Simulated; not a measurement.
# CH5BOS2: a spread of methods and bases

How do the results and run time of CH5BOS2 respond when the settings are drawn wide?

Computed with an electronic-structure code, Gaussian basis. Level: the settings change from run to run.

### Step 1. The geometry

The structure was relaxed beforehand with PBE0-D4 in a triple-zeta def2 set.

SMILES `COB(S)S`, 10 atoms, charge 0, spin multiplicity 1.

Atoms are counted from 1 here; the program's logs count them from 0.

Bond lengths: C1–O2 1.415 Å, C1–H6 1.089 Å, C1–H7 1.094 Å, C1–H8 1.094 Å, O2–B3 1.350 Å, B3–S4 1.814 Å, B3–S5 1.823 Å, S4–H9 1.343 Å, S5–H10 1.341 Å. Angles: O2–C1–H6 107.5°, O2–C1–H7 110.9°, O2–C1–H8 110.9°, H6–C1–H7 109.2°, H6–C1–H8 109.2°, H7–C1–H8 109.1°, C1–O2–B3 122.0°, O2–B3–S4 119.4°, O2–B3–S5 120.7°, S4–B3–S5 119.9°, B3–S4–H9 95.2°, B3–S5–H10 96.2°.

### Step 2. r2SCAN/x2c-TZVPPall

Set apart from the defaults: D4 dispersion, high accuracy.

The input, in.yaml:

```yaml
crystal:
  periodic: [false, false, false]
  atoms:
    - {symbol: C, position_ang: [0.106612, -1.601318, -0.306289]}
    - {symbol: O, position_ang: [0.011538, -0.535482, 0.619857]}
    - {symbol: B, position_ang: [-0.041287, 0.753879, 0.223853]}
    - {symbol: S, position_ang: [-0.165520, 2.064155, 1.472173]}
    - {symbol: S, position_ang: [0.010760, 1.187344, -1.545671]}
    - {symbol: H, position_ang: [0.142612, -2.528838, 0.263463]}
    - {symbol: H, position_ang: [-0.763085, -1.620445, -0.969010]}
    - {symbol: H, position_ang: [1.014875, -1.514782, -0.909251]}
    - {symbol: H, position_ang: [-0.166022, 1.229214, 2.524694]}
    - {symbol: H, position_ang: [-0.067483, 2.514972, -1.370819]}
basis:
  gaussian: {orbitals: x2c-TZVPPall}
hamiltonian: {xc: {name: r2SCAN}, dispersion: d4}
accuracy: high
output: {forces: true}
```

On the command line:

```
$ dft run in.yaml --threads 4 --pin off --events-out ev --progress --plain --max-ram 10444MiB
```

The log of the run, shortened:

```text
Functional definition: r2SCAN
  name "r2SCAN"
  cite "Furness, Kaplan, Ning, Perdew & Sun, J. Phys. Chem. Lett. 11, 8208 (2020) doi:10.1021/acs.jpclett.0c02405"
  cite "Furness, Kaplan, Ning, Perdew & Sun, J. Phys. Chem. Lett. 11, 9248 (2020) doi:10.1021/acs.jpclett.0c03077"
  parent r2scan
[...]
4356 factors; integrals over basis functions are off by at most 6.8e-8 eV
[...]
mean field -25575.28186215 eV, -939.8742728854 hartree, gradient 5.1e-8 eV, S^2 0.000000; 0 other end points of the search recorded, 0 dependent functions left out
[...]
reference -25575.28186302 eV, -939.8742729173 hartree; 28, 28 occupied and 219, 219 virtual orbitals, 4356 factors
Total energy: -25575.34172749 eV, -939.8764728959 hartree
Relativity: scalar
Atom 0 at     0.106612    -1.601318    -0.306289 Å, force     0.023985    -0.284577    -0.225477 eV/Å
Atom 1 at     0.011538    -0.535482     0.619857 Å, force    -0.013924     0.049187     0.276872 eV/Å
Atom 2 at    -0.041287     0.753879     0.223853 Å, force    -0.006224     0.122026    -0.014482 eV/Å
Atom 3 at    -0.165520     2.064155     1.472173 Å, force    -0.006999     0.089496     0.054476 eV/Å
Atom 4 at     0.010760     1.187344    -1.545671 Å, force     0.004859    -0.001116    -0.114217 eV/Å
Atom 5 at     0.142612    -2.528838     0.263463 Å, force    -0.001164     0.022354    -0.009193 eV/Å
Atom 6 at    -0.763085    -1.620445    -0.969010 Å, force     0.012951     0.005824     0.006526 eV/Å
Atom 7 at     1.014875    -1.514782    -0.909251 Å, force    -0.013187     0.004396     0.006485 eV/Å
Atom 8 at    -0.166022     1.229214     2.524694 Å, force     0.000842    -0.017240     0.008897 eV/Å
Atom 9 at    -0.067483     2.514972    -1.370819 Å, force    -0.001140     0.009650     0.010115 eV/Å
Dipole moment:     0.016175    -0.275387    -0.041230 e Å
```

Run time: 13 s. Hardware: 4 threads of Intel Xeon Platinum 8488C, shared host; peak memory 1.6 GiB.

Largest force 0.364 eV/Å, dipole 1.34 D.

### Step 3. B97/def2-SVP

Changes to in.yaml since step 2:

```diff
@@ -14,5 +14,4 @@
 basis:
-  gaussian: {orbitals: x2c-TZVPPall}
-hamiltonian: {xc: {name: r2SCAN}, dispersion: d4}
-accuracy: high
+  gaussian: {orbitals: def2-SVP}
+hamiltonian: {xc: {name: B97}}
 output: {forces: true}
```

Launched as before.

The log of the run, shortened:

```text
Functional definition: B97
  name "B97"
  cite "Becke, J. Chem. Phys. 107, 8554 (1997) doi:10.1063/1.475007"
[...]
      + integral(e_c_pw_opposite_spin*poly(b97_u_opposite, cos0, cos1, cos2))
999 factors; integrals over basis functions are off by at most 1.3e-3 eV
[...]
mean field -25501.63918312 eV, -937.1679543477 hartree, gradient 1.6e-5 eV, S^2 0.000000; 0 other end points of the search recorded, 0 dependent functions left out
[...]
reference -25501.63920415 eV, -937.1679551207 hartree; 28, 28 occupied and 75, 75 virtual orbitals, 999 factors
Total energy: -25501.63920415 eV, -937.1679551207 hartree
Atom 0 at     0.106612    -1.601318    -0.306289 Å, force    -0.021497     0.175333     0.287378 eV/Å
Atom 1 at     0.011538    -0.535482     0.619857 Å, force     0.005116    -0.136005     0.059286 eV/Å
Atom 2 at    -0.041287     0.753879     0.223853 Å, force    -0.000535    -0.036692     0.055373 eV/Å
Atom 3 at    -0.165520     2.064155     1.472173 Å, force    -0.026588     0.421456     0.094163 eV/Å
Atom 4 at     0.010760     1.187344    -1.545671 Å, force     0.024303    -0.134114    -0.410460 eV/Å
Atom 5 at     0.142612    -2.528838     0.263463 Å, force     0.016299    -0.369028     0.158723 eV/Å
Atom 6 at    -0.763085    -1.620445    -0.969010 Å, force    -0.276966    -0.045476    -0.246832 eV/Å
Atom 7 at     1.014875    -1.514782    -0.909251 Å, force     0.296591    -0.011066    -0.226258 eV/Å
Atom 8 at    -0.166022     1.229214     2.524694 Å, force    -0.001826    -0.149531     0.235719 eV/Å
Atom 9 at    -0.067483     2.514972    -1.370819 Å, force    -0.014898     0.285121    -0.007090 eV/Å
Dipole moment:     0.016298    -0.282734    -0.035681 e Å
```

It took 1.9 s on 4 threads of Intel Xeon Platinum 8488C, shared host; peak memory 0.26 GiB.

Largest force 0.433 eV/Å, dipole 1.37 D.

### Step 4. BCCD(T)/def2-mTZVP

This run has atoms shaken by 0.08 Å, 2 DIIS vectors.

The input, in.yaml:

```yaml
crystal:
  periodic: [false, false, false]
  atoms:
    - {symbol: C, position_ang: [0.247567, -1.577747, -0.228024]}
    - {symbol: O, position_ang: [-0.025353, -0.525388, 0.603743]}
    - {symbol: B, position_ang: [-0.090518, 0.795697, 0.248113]}
    - {symbol: S, position_ang: [-0.128109, 1.877430, 1.312988]}
    - {symbol: S, position_ang: [-0.042636, 1.205667, -1.498897]}
    - {symbol: H, position_ang: [0.016920, -2.430430, 0.256996]}
    - {symbol: H, position_ang: [-0.840393, -1.499755, -0.976157]}
    - {symbol: H, position_ang: [0.999197, -1.240242, -0.913516]}
    - {symbol: H, position_ang: [-0.148680, 1.256398, 2.504893]}
    - {symbol: H, position_ang: [-0.169370, 2.420345, -1.488056]}
basis:
  gaussian: {orbitals: def2-mTZVP}
hamiltonian: {xc: {name: HF}}
correlation: {method: bccd_t, diis_vectors: 2}
```

Launched as before.

The log of the run, shortened:

```text
Functional definition: HF
  name "HF"
  cite "Fock, Z. Phys. 61, 126 (1930) doi:10.1007/BF01340294"
  parent pbe
[...]
1129 factors; integrals over basis functions are off by at most 9.6e-4 eV
[...]
mean field -25453.78009476 eV, -935.4091652906 hartree, gradient 7.1e-6 eV, S^2 0.000000; 0 other end points of the search recorded, 0 dependent functions left out
13 core orbitals not correlated: weight in the atoms' cores, before any rotation towards them, 1.000 or more for the frozen orbitals, at most 0.000 for the correlated occupied ones
reference -25453.78009476 eV, -935.4091652906 hartree; 15, 15 occupied and 93, 93 virtual orbitals, 1129 factors
second order -18.62215767 eV of doubles, -0.00000000 eV of singles
cycle   1  -19.26985954 eV  change   -6.5e-1 eV  update   1.1e-1
[...]
cycle  11  -19.88219738 eV  change    1.2e-5 eV  update   1.7e-5
perturbative correction -0.74537264 eV, -0.0273919392 hartree
Total energy: -25474.40766478 eV, -936.1672145069 hartree
```

It took 5.5 s on 4 threads of Intel Xeon Platinum 8488C, shared host; peak memory 0.81 GiB.

### Step 5. PBE-QIDH/cc-pVTZ-DK

This run has unrestricted orbitals, atoms shaken by 0.03 Å.

The input, in.yaml:

```yaml
crystal:
  periodic: [false, false, false]
  atoms:
    - {symbol: C, position_ang: [0.161203, -1.602381, -0.311534]}
    - {symbol: O, position_ang: [0.006434, -0.495645, 0.621583]}
    - {symbol: B, position_ang: [-0.109570, 0.786340, 0.188424]}
    - {symbol: S, position_ang: [-0.132226, 2.086442, 1.466781]}
    - {symbol: S, position_ang: [-0.032915, 1.148794, -1.550470]}
    - {symbol: H, position_ang: [0.129878, -2.502624, 0.271444]}
    - {symbol: H, position_ang: [-0.790160, -1.615945, -0.962679]}
    - {symbol: H, position_ang: [0.983892, -1.550783, -0.897515]}
    - {symbol: H, position_ang: [-0.191299, 1.260770, 2.539393]}
    - {symbol: H, position_ang: [-0.093185, 2.468609, -1.320257]}
basis:
  gaussian: {orbitals: cc-pVTZ-DK}
magnetization: {spin_polarized: true, initial_magnetization: 0}
hamiltonian: {xc: {name: PBE-QIDH}}
output: {forces: true}
```

Launched as before.

The log of the run, shortened:

```text
Functional definition: PBE-QIDH
  name "PBE-QIDH"
  cite "Brémond, Sancho-García, Pérez-Jiménez & Adamo, J. Chem. Phys. 141, 031101 (2014) doi:10.1063/1.4890314"
  cite "Perdew, Burke & Ernzerhof, Phys. Rev. Lett. 77, 3865 (1996) doi:10.1103/PhysRevLett.77.3865"
[...]
1312 factors; integrals over basis functions are off by at most 1.0e-3 eV
[...]
mean field -25552.33343533 eV, -939.0309337546 hartree, gradient 8.2e-6 eV, S^2 0.000000; 0 other end points of the search recorded, 0 dependent functions left out
13 core orbitals not correlated: weight in the atoms' cores, before any rotation towards them, 1.000 or more for the frozen orbitals, at most 0.000 for the correlated occupied ones
reference -25552.33344668 eV, -939.0309341717 hartree; 15, 15 occupied and 200, 200 virtual orbitals, 1312 factors
second order -26.69219978 eV of doubles, -0.00000000 eV of singles
[...]
Relativity: scalar
Atom 0 at     0.161203    -1.602381    -0.311534 Å, force    -5.163441     0.867506     1.356655 eV/Å
Atom 1 at     0.006434    -0.495645     0.621583 Å, force     0.336328    -0.726288    -0.767953 eV/Å
Atom 2 at    -0.109570     0.786340     0.188424 Å, force     0.599068    -0.965327     1.156561 eV/Å
Atom 3 at    -0.132226     2.086442     1.466781 Å, force    -0.223362    -0.127860     0.157728 eV/Å
Atom 4 at    -0.032915     1.148794    -1.550470 Å, force    -0.126675     0.660879    -0.533114 eV/Å
Atom 5 at     0.129878    -2.502624     0.271444 Å, force     0.230052    -0.238726     0.251671 eV/Å
Atom 6 at    -0.790160    -1.615945    -0.962679 Å, force     1.636607    -0.054593     0.784334 eV/Å
Atom 7 at     0.983892    -1.550783    -0.897515 Å, force     2.665019     0.452193    -1.602111 eV/Å
Atom 8 at    -0.191299     1.260770     2.539393 Å, force     0.054477     0.190733    -0.489954 eV/Å
Atom 9 at    -0.093185     2.468609    -1.320257 Å, force    -0.008074    -0.058517    -0.313816 eV/Å
Dipole moment:     0.022905    -0.314618    -0.100022 e Å
```

Run time: 13 s. Hardware: 4 threads of Intel Xeon Platinum 8488C, shared host; peak memory 1.1 GiB.

Largest force 5.409 eV/Å, dipole 1.59 D, ⟨S²⟩ 0.000.

### Step 6. wB97X-V/def2-TZVPP

This run has atoms shaken by 0.03 Å, a grid of angular degree 23.

The input, in.yaml:

```yaml
crystal:
  periodic: [false, false, false]
  atoms:
    - {symbol: C, position_ang: [0.102092, -1.612543, -0.252154]}
    - {symbol: O, position_ang: [0.028219, -0.570065, 0.643132]}
    - {symbol: B, position_ang: [-0.031161, 0.773702, 0.286131]}
    - {symbol: S, position_ang: [-0.196940, 2.064026, 1.474153]}
    - {symbol: S, position_ang: [0.023674, 1.152792, -1.546059]}
    - {symbol: H, position_ang: [0.113788, -2.531128, 0.295815]}
    - {symbol: H, position_ang: [-0.761935, -1.605282, -1.011161]}
    - {symbol: H, position_ang: [1.020098, -1.550335, -0.929641]}
    - {symbol: H, position_ang: [-0.127368, 1.208121, 2.479150]}
    - {symbol: H, position_ang: [-0.040028, 2.475209, -1.325445]}
basis:
  gaussian: {orbitals: def2-TZVPP, final_grid: {core_spheres: 8, valence_spheres: 7, degree: 23}}
hamiltonian: {xc: {name: wB97X-V}}
output: {forces: true}
```

The command is unchanged.

The log of the run, shortened:

```text
Functional definition: wB97X-V
  name "wB97X-V"
  cite "Mardirossian & Head-Gordon, Phys. Chem. Chem. Phys. 16, 9904 (2014) doi:10.1039/C3CP54374A"
  cite "Becke, J. Chem. Phys. 107, 8554 (1997) doi:10.1063/1.475007"
  cite "Vydrov & Van Voorhis, J. Chem. Phys. 133, 244103 (2010) doi:10.1063/1.3521275"
[...]
      + integral(e_c_pw_opposite_spin*poly(b97_u_opposite, cos0, cos1)) + vv10(b, c)
1377 factors; their error is unknown
306 factors; integrals over basis functions are off by at most 1.1e-5 eV
[...]
mean field -25512.91566965 eV, -937.5823575842 hartree, gradient 3.4e-5 eV, S^2 0.000000; 0 other end points of the search recorded, 0 dependent functions left out
[...]
reference -25512.91566768 eV, -937.5823575117 hartree; 28, 28 occupied and 219, 219 virtual orbitals, 1377 factors
Total energy: -25512.91566768 eV, -937.5823575117 hartree
Atom 0 at     0.102092    -1.612543    -0.252154 Å, force     0.058191    -0.095998    -3.387347 eV/Å
Atom 1 at     0.028219    -0.570065     0.643132 Å, force    -0.129367     2.297540     1.002345 eV/Å
Atom 2 at    -0.031161     0.773702     0.286131 Å, force     0.108041    -2.113992    -1.820237 eV/Å
Atom 3 at    -0.196940     2.064026     1.474153 Å, force    -0.023724     0.733281     0.377072 eV/Å
Atom 4 at     0.023674     1.152792    -1.546059 Å, force    -0.029072     0.209194     0.985782 eV/Å
Atom 5 at     0.113788    -2.531128     0.295815 Å, force    -0.021685    -0.634511     0.265580 eV/Å
Atom 6 at    -0.761935    -1.605282    -1.011161 Å, force     0.838968    -0.079702     1.229908 eV/Å
Atom 7 at     1.020098    -1.550335    -0.929641 Å, force    -0.792243    -0.078519     1.032998 eV/Å
Atom 8 at    -0.127368     1.208121     2.479150 Å, force    -0.017041    -0.195075     0.578808 eV/Å
Atom 9 at    -0.040028     2.475209    -1.325445 Å, force     0.007931    -0.042217    -0.264909 eV/Å
Dipole moment:     0.014784    -0.165877     0.069130 e Å
```

Wall time 3.8 s (4 threads of Intel Xeon Platinum 8488C, shared host); peak memory 0.84 GiB.

Largest force 3.389 eV/Å, dipole 0.87 D.

(Part 1 of 2 ends here.)
